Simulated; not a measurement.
# The gallium atom (doublet): density functionals in def2-QZVPP, part 2 of 2

Gaussian basis; def2-QZVPP, all electrons in the functionals, frozen cores in the correlation of double hybrids and RPA. Earlier steps stand in the parts before.

## 11. r2SCAN0 (unrestricted)

The input, in.yaml:

```yaml
crystal:
  periodic: [false, false, false]
  atoms:
    - {symbol: Ga, position_ang: [0.000000, 0.000000, 0.000000]}
basis:
  gaussian: {orbitals: "def2-QZVPP.json"}
magnetization: {spin_polarized: true, initial_magnetization: 1}
hamiltonian: {xc: {name: r2SCAN0}}
```

Command:

```console
dft run in.yaml --threads 1 --pin off --events-out ev --progress --plain --max-ram 2611MiB
```

Log (excerpt; [...] marks lines left out):

```text
Functional definition: r2SCAN0
  name "r2SCAN0"
  cite "Bursch, Neugebauer, Ehlert & Grimme, J. Chem. Phys. 156, 134105 (2022) doi:10.1063/5.0086040"
  cite "Furness, Kaplan, Ning, Perdew & Sun, J. Phys. Chem. Lett. 11, 8208 (2020) doi:10.1021/acs.jpclett.0c02405"
  cite "Furness, Kaplan, Ning, Perdew & Sun, J. Phys. Chem. Lett. 11, 9248 (2020) doi:10.1021/acs.jpclett.0c03077"
  parent r2scan
[...]
576 factors; their error is unknown
[...]
mean field -52376.67153260 eV, -1924.8071766400 hartree, gradient 1.6e-5 eV, S^2 0.756657; 0 other end points of the search recorded, 0 dependent functions left out
reference -52376.67154571 eV, -1924.8071771216 hartree; 16, 15 occupied and 73, 74 virtual orbitals, 576 factors
Total energy: -52376.67154571 eV, -1924.8071771216 hartree
```

It took 3 s on 1 thread of Intel Xeon, shared host.

From the report: ⟨S²⟩ of the determinant 0.757 (pure doublet: 0.75).

## 12. BHLYP (unrestricted)

in.yaml: that of step 11 with these lines changed.

```diff
@@ -7,2 +7,2 @@
 magnetization: {spin_polarized: true, initial_magnetization: 1}
-hamiltonian: {xc: {name: r2SCAN0}}
+hamiltonian: {xc: {name: BHLYP}}
```

Same command.

Log:

```text
Functional definition: BHLYP
  name "BHLYP"
  cite "Becke, J. Chem. Phys. 98, 1372 (1993) doi:10.1063/1.464304"
  cite "Becke, Phys. Rev. A 38, 3098 (1988) doi:10.1103/PhysRevA.38.3098"
  cite "Lee, Yang & Parr, Phys. Rev. B 37, 785 (1988) doi:10.1103/PhysRevB.37.785"
  parameter a = 0.5
  exchange = (1 - a)*b88_x + a*exact_x
  correlation = lyp_c
638 factors; their error is unknown
mean field evaluation 1: about -52376.8568 eV, gradient 5.1e0 eV
mean field evaluation 2: about -52376.9012 eV, gradient 4.9e0 eV
mean field evaluation 4: about -52376.9314 eV, gradient 1.1e-1 eV
mean field evaluation 8: about -52377.2436 eV, gradient 1.3e-3 eV
mean field -52377.24359321 eV, -1924.8281994797 hartree, gradient 2.8e-6 eV, S^2 0.753991; 0 other end points of the search recorded, 0 dependent functions left out
reference -52377.24369671 eV, -1924.8282032833 hartree; 16, 15 occupied and 73, 74 virtual orbitals, 638 factors
Total energy: -52377.24369671 eV, -1924.8282032833 hartree
```

Wall time 2.6 s (1 thread of Intel Xeon, shared host).

From the report: ⟨S²⟩ of the determinant 0.754 (pure doublet: 0.75).

## 13. CAM-B3LYP (unrestricted)

in.yaml: that of step 12 with these lines changed.

```diff
@@ -7,2 +7,2 @@
 magnetization: {spin_polarized: true, initial_magnetization: 1}
-hamiltonian: {xc: {name: BHLYP}}
+hamiltonian: {xc: {name: CAM-B3LYP}}
```

The command is unchanged.

Log (excerpt; [...] marks lines left out):

```text
Functional definition: CAM-B3LYP
  name "CAM-B3LYP"
  cite "Yanai, Tew & Handy, Chem. Phys. Lett. 393, 51 (2004) doi:10.1016/j.cplett.2004.06.011"
  cite "Iikura, Tsuneda, Yanai & Hirao, J. Chem. Phys. 115, 3540 (2001) doi:10.1063/1.1383587"
  cite "Becke, Phys. Rev. A 38, 3098 (1988) doi:10.1103/PhysRevA.38.3098"
  cite "Lee, Yang & Parr, Phys. Rev. B 37, 785 (1988) doi:10.1103/PhysRevB.37.785"
  cite "Vosko, Wilk & Nusair, Can. J. Phys. 58, 1200 (1980) doi:10.1139/p80-159"
[...]
  # Exact exchange under (alpha + beta erf(omega r))/r, Becke's under what is left of 1/r.
[...]
571 factors; their error is unknown
100 factors; integrals over basis functions are off by at most 5.5e-5 eV
[...]
mean field -52381.11573497 eV, -1924.9704980648 hartree, gradient 2.3e-5 eV, S^2 0.753245; 0 other end points of the search recorded, 0 dependent functions left out
reference -52381.11580893 eV, -1924.9705007828 hartree; 16, 15 occupied and 73, 74 virtual orbitals, 571 factors
Total energy: -52381.11580893 eV, -1924.9705007828 hartree
```

Wall time 2.2 s (1 thread of Intel Xeon, shared host).

From the report: ⟨S²⟩ of the determinant 0.753 (pure doublet: 0.75).

## 14. wB97X-V (unrestricted)

in.yaml: that of step 13 with these lines changed.

```diff
@@ -7,2 +7,2 @@
 magnetization: {spin_polarized: true, initial_magnetization: 1}
-hamiltonian: {xc: {name: CAM-B3LYP}}
+hamiltonian: {xc: {name: wB97X-V}}
```

The command is unchanged.

Log (excerpt; [...] marks lines left out):

```text
Functional definition: wB97X-V
  name "wB97X-V"
  cite "Mardirossian & Head-Gordon, Phys. Chem. Chem. Phys. 16, 9904 (2014) doi:10.1039/C3CP54374A"
  cite "Becke, J. Chem. Phys. 107, 8554 (1997) doi:10.1063/1.475007"
  cite "Vydrov & Van Voorhis, J. Chem. Phys. 133, 244103 (2010) doi:10.1063/1.3521275"
[...]
      + integral(e_c_pw_opposite_spin*poly(b97_u_opposite, cos0, cos1)) + vv10(b, c)
571 factors; their error is unknown
83 factors; integrals over basis functions are off by at most 1.5e-4 eV
[...]
mean field -52372.83367616 eV, -1924.6661380172 hartree, gradient 2.7e-5 eV, S^2 0.753470; 0 other end points of the search recorded, 0 dependent functions left out
reference -52372.83367747 eV, -1924.6661380655 hartree; 16, 15 occupied and 73, 74 virtual orbitals, 571 factors
Total energy: -52372.83367747 eV, -1924.6661380655 hartree
```

It took 4.2 s on 1 thread of Intel Xeon, shared host.

From the report: ⟨S²⟩ of the determinant 0.753 (pure doublet: 0.75).

## 15. wB97M-V (unrestricted)

in.yaml: that of step 14 with these lines changed.

```diff
@@ -7,2 +7,3 @@
 magnetization: {spin_polarized: true, initial_magnetization: 1}
-hamiltonian: {xc: {name: wB97X-V}}
+hamiltonian: {xc: {name: wB97M-V}}
+output: {orbitals: {seedname: orbitals}}
```

Launched as before.

Log (excerpt; [...] marks lines left out):

```text
Functional definition: wB97M-V
  name "wB97M-V"
  cite "Mardirossian & Head-Gordon, J. Chem. Phys. 144, 214110 (2016) doi:10.1063/1.4952647"
  cite "Becke, J. Chem. Phys. 107, 8554 (1997) doi:10.1063/1.475007"
  cite "Vydrov & Van Voorhis, J. Chem. Phys. 133, 244103 (2010) doi:10.1063/1.3521275"
  # Of w^i u^j: cxij and so on, Table III.
[...]
  gx(w, u) = 1 - cx + cx01*u + cx10*w
  gss(w, u) = css00 + css04*u^4 + css10*w + css20*w^2 + css43*w^4*u^3
  gos(w, u) = cos00 + cos10*w + (cos20 + cos21*u)*w^2 + (cos60 + cos61*u)*w^6
[...]
      + integral(e_c_pw_mod_opposite_spin*gos(b97_w_opposite, b97_u_opposite)) + vv10(b, c)
571 factors; their error is unknown
83 factors; integrals over basis functions are off by at most 1.5e-4 eV
[...]
mean field -52375.03202614 eV, -1924.7469258887 hartree, gradient 1.4e-5 eV, S^2 0.752447; 0 other end points of the search recorded, 0 dependent functions left out
reference -52375.03205581 eV, -1924.7469269791 hartree; 16, 15 occupied and 73, 74 virtual orbitals, 571 factors
Total energy: -52375.03205581 eV, -1924.7469269791 hartree
```

Run time: 3.9 s. Hardware: 1 thread of Intel Xeon, shared host.

From the report: ⟨S²⟩ of the determinant 0.752 (pure doublet: 0.75).

## 16. HSE06 (unrestricted)

in.yaml: that of step 15 with these lines changed.

```diff
@@ -7,3 +7,2 @@
 magnetization: {spin_polarized: true, initial_magnetization: 1}
-hamiltonian: {xc: {name: wB97M-V}}
-output: {orbitals: {seedname: orbitals}}
+hamiltonian: {xc: {name: HSE06}}
```

Same command.

Log (excerpt; [...] marks lines left out):

```text
Functional definition: HSE06
  name "HSE06"
  cite "Heyd, Scuseria & Ernzerhof, J. Chem. Phys. 118, 8207 (2003) doi:10.1063/1.1564060"
  cite "Krukau, Vydrov, Izmaylov & Scuseria, J. Chem. Phys. 125, 224106 (2006) doi:10.1063/1.2404663"
  cite "Heyd & Scuseria, J. Chem. Phys. 120, 7274 (2004) doi:10.1063/1.1668634"
  cite "Ernzerhof & Perdew, J. Chem. Phys. 109, 3313 (1998) doi:10.1063/1.476928"
  cite "Perdew, Burke & Ernzerhof, Phys. Rev. Lett. 77, 3865 (1996) doi:10.1103/PhysRevLett.77.3865"
  parent pbe
[...]
  # The whole range is PBE's own exchange, as in plane waves. The composition of these papers is wPBEh.
[...]
576 factors; their error is unknown
29 factors; integrals over basis functions are off by at most 6.6e-6 eV
[...]
mean field -52370.91177145 eV, -1924.5955093219 hartree, gradient 6.6e-5 eV, S^2 0.753721; 1 other end points of the search recorded, 0 dependent functions left out
reference -52370.91180251 eV, -1924.5955104631 hartree; 16, 15 occupied and 73, 74 virtual orbitals, 576 factors
Total energy: -52370.91180251 eV, -1924.5955104631 hartree
```

It took 4.5 s on 1 thread of Intel Xeon, shared host.

From the report: ⟨S²⟩ of the determinant 0.754 (pure doublet: 0.75).

## 17. B2PLYP (unrestricted)

in.yaml: that of step 16 with these lines changed.

```diff
@@ -7,2 +7,3 @@
 magnetization: {spin_polarized: true, initial_magnetization: 1}
-hamiltonian: {xc: {name: HSE06}}
+hamiltonian: {xc: {name: B2PLYP}}
+correlation: {electrons: outside_noble_gas}
```

Same command.

Log (excerpt; [...] marks lines left out):

```text
Functional definition: B2PLYP
  name "B2PLYP"
  cite "Grimme, J. Chem. Phys. 124, 034108 (2006) doi:10.1063/1.2148954"
  cite "Becke, Phys. Rev. A 38, 3098 (1988) doi:10.1103/PhysRevA.38.3098"
  cite "Lee, Yang & Parr, Phys. Rev. B 37, 785 (1988) doi:10.1103/PhysRevB.37.785"
[...]
605 factors; integrals over basis functions are off by at most 1.8e-4 eV
[...]
mean field -52366.26012919 eV, -1924.4245646216 hartree, gradient 8.6e-6 eV, S^2 0.755087; 0 other end points of the search recorded, 0 dependent functions left out
14 core orbitals not correlated: weight in the atoms' cores, before any rotation towards them, 1.000 or more for the frozen orbitals, at most 0.000 for the correlated occupied ones
reference -52366.26022620 eV, -1924.4245681869 hartree; 2, 1 occupied and 73, 74 virtual orbitals, 605 factors
second order -1.26683242 eV of doubles, -0.00000000 eV of singles
Total energy: -52366.60227096 eV, -1924.4371380998 hartree
```

Wall time 3.1 s (1 thread of Intel Xeon, shared host).

From the report: ⟨S²⟩ of the determinant 0.755 (pure doublet: 0.75).

## 18. PBE-QIDH (unrestricted)

in.yaml: that of step 17 with these lines changed.

```diff
@@ -7,3 +7,3 @@
 magnetization: {spin_polarized: true, initial_magnetization: 1}
-hamiltonian: {xc: {name: B2PLYP}}
+hamiltonian: {xc: {name: PBE-QIDH}}
 correlation: {electrons: outside_noble_gas}
```

Launched as before.

Log (excerpt; [...] marks lines left out):

```text
Functional definition: PBE-QIDH
  name "PBE-QIDH"
  cite "Brémond, Sancho-García, Pérez-Jiménez & Adamo, J. Chem. Phys. 141, 031101 (2014) doi:10.1063/1.4890314"
  cite "Perdew, Burke & Ernzerhof, Phys. Rev. Lett. 77, 3865 (1996) doi:10.1103/PhysRevLett.77.3865"
[...]
605 factors; integrals over basis functions are off by at most 1.8e-4 eV
[...]
mean field -52359.61015176 eV, -1924.1801824586 hartree, gradient 2.0e-6 eV, S^2 0.757893; 0 other end points of the search recorded, 0 dependent functions left out
14 core orbitals not correlated: weight in the atoms' cores, before any rotation towards them, 1.000 or more for the frozen orbitals, at most 0.000 for the correlated occupied ones
reference -52359.61016124 eV, -1924.1801828073 hartree; 2, 1 occupied and 73, 74 virtual orbitals, 605 factors
second order -1.15026321 eV of doubles, -0.00000000 eV of singles
Total energy: -52359.99358232 eV, -1924.1942732717 hartree
```

It took 3.5 s on 1 thread of Intel Xeon, shared host.

From the report: ⟨S²⟩ of the determinant 0.758 (pure doublet: 0.75).

## 19. Side by side

```csv
functional,energy (eV),⟨S²⟩,time
SPW92,-52295.4204,0.751,1.7 s
PBE,-52369.9926,0.752,2.5 s
BLYP,-52380.1481,0.752,3.4 s
revPBE,-52374.2106,0.753,2.6 s
r2SCAN,-52377.3820,0.756,6.5 s
B97M-V,-52367.6065,0.752,9 s
PBE0,-52370.9188,0.754,6 s
B3LYP,-52379.3705,0.752,3.3 s
r2SCANh,-52377.0901,0.756,7 s
r2SCAN0,-52376.6715,0.757,3 s
BHLYP,-52377.2437,0.754,2.6 s
CAM-B3LYP,-52381.1158,0.753,2.2 s
wB97X-V,-52372.8337,0.753,4.2 s
wB97M-V,-52375.0321,0.752,3.9 s
HSE06,-52370.9118,0.754,4.5 s
B2PLYP,-52366.6023,0.755,3.1 s
PBE-QIDH,-52359.9936,0.758,3.5 s
```

Orbital levels of the runs that wrote orbitals: PBE HOMO -2.96, LUMO -2.70 eV; PBE0 HOMO -3.80, LUMO -1.92 eV; wB97M-V HOMO -5.46, LUMO -0.19 eV.

## 20. Summary of results

What follows sums up all 2 parts.

```
                quantity                    value
spread of total energies                  85.7 eV
       quickest, slowest  SPW92 1.7 s, B97M-V 9 s
```

What this shows: Total energies of different functionals can't be ranked; only differences within one functional count. These atomic energies are the zero for atomisation energies at the same level.
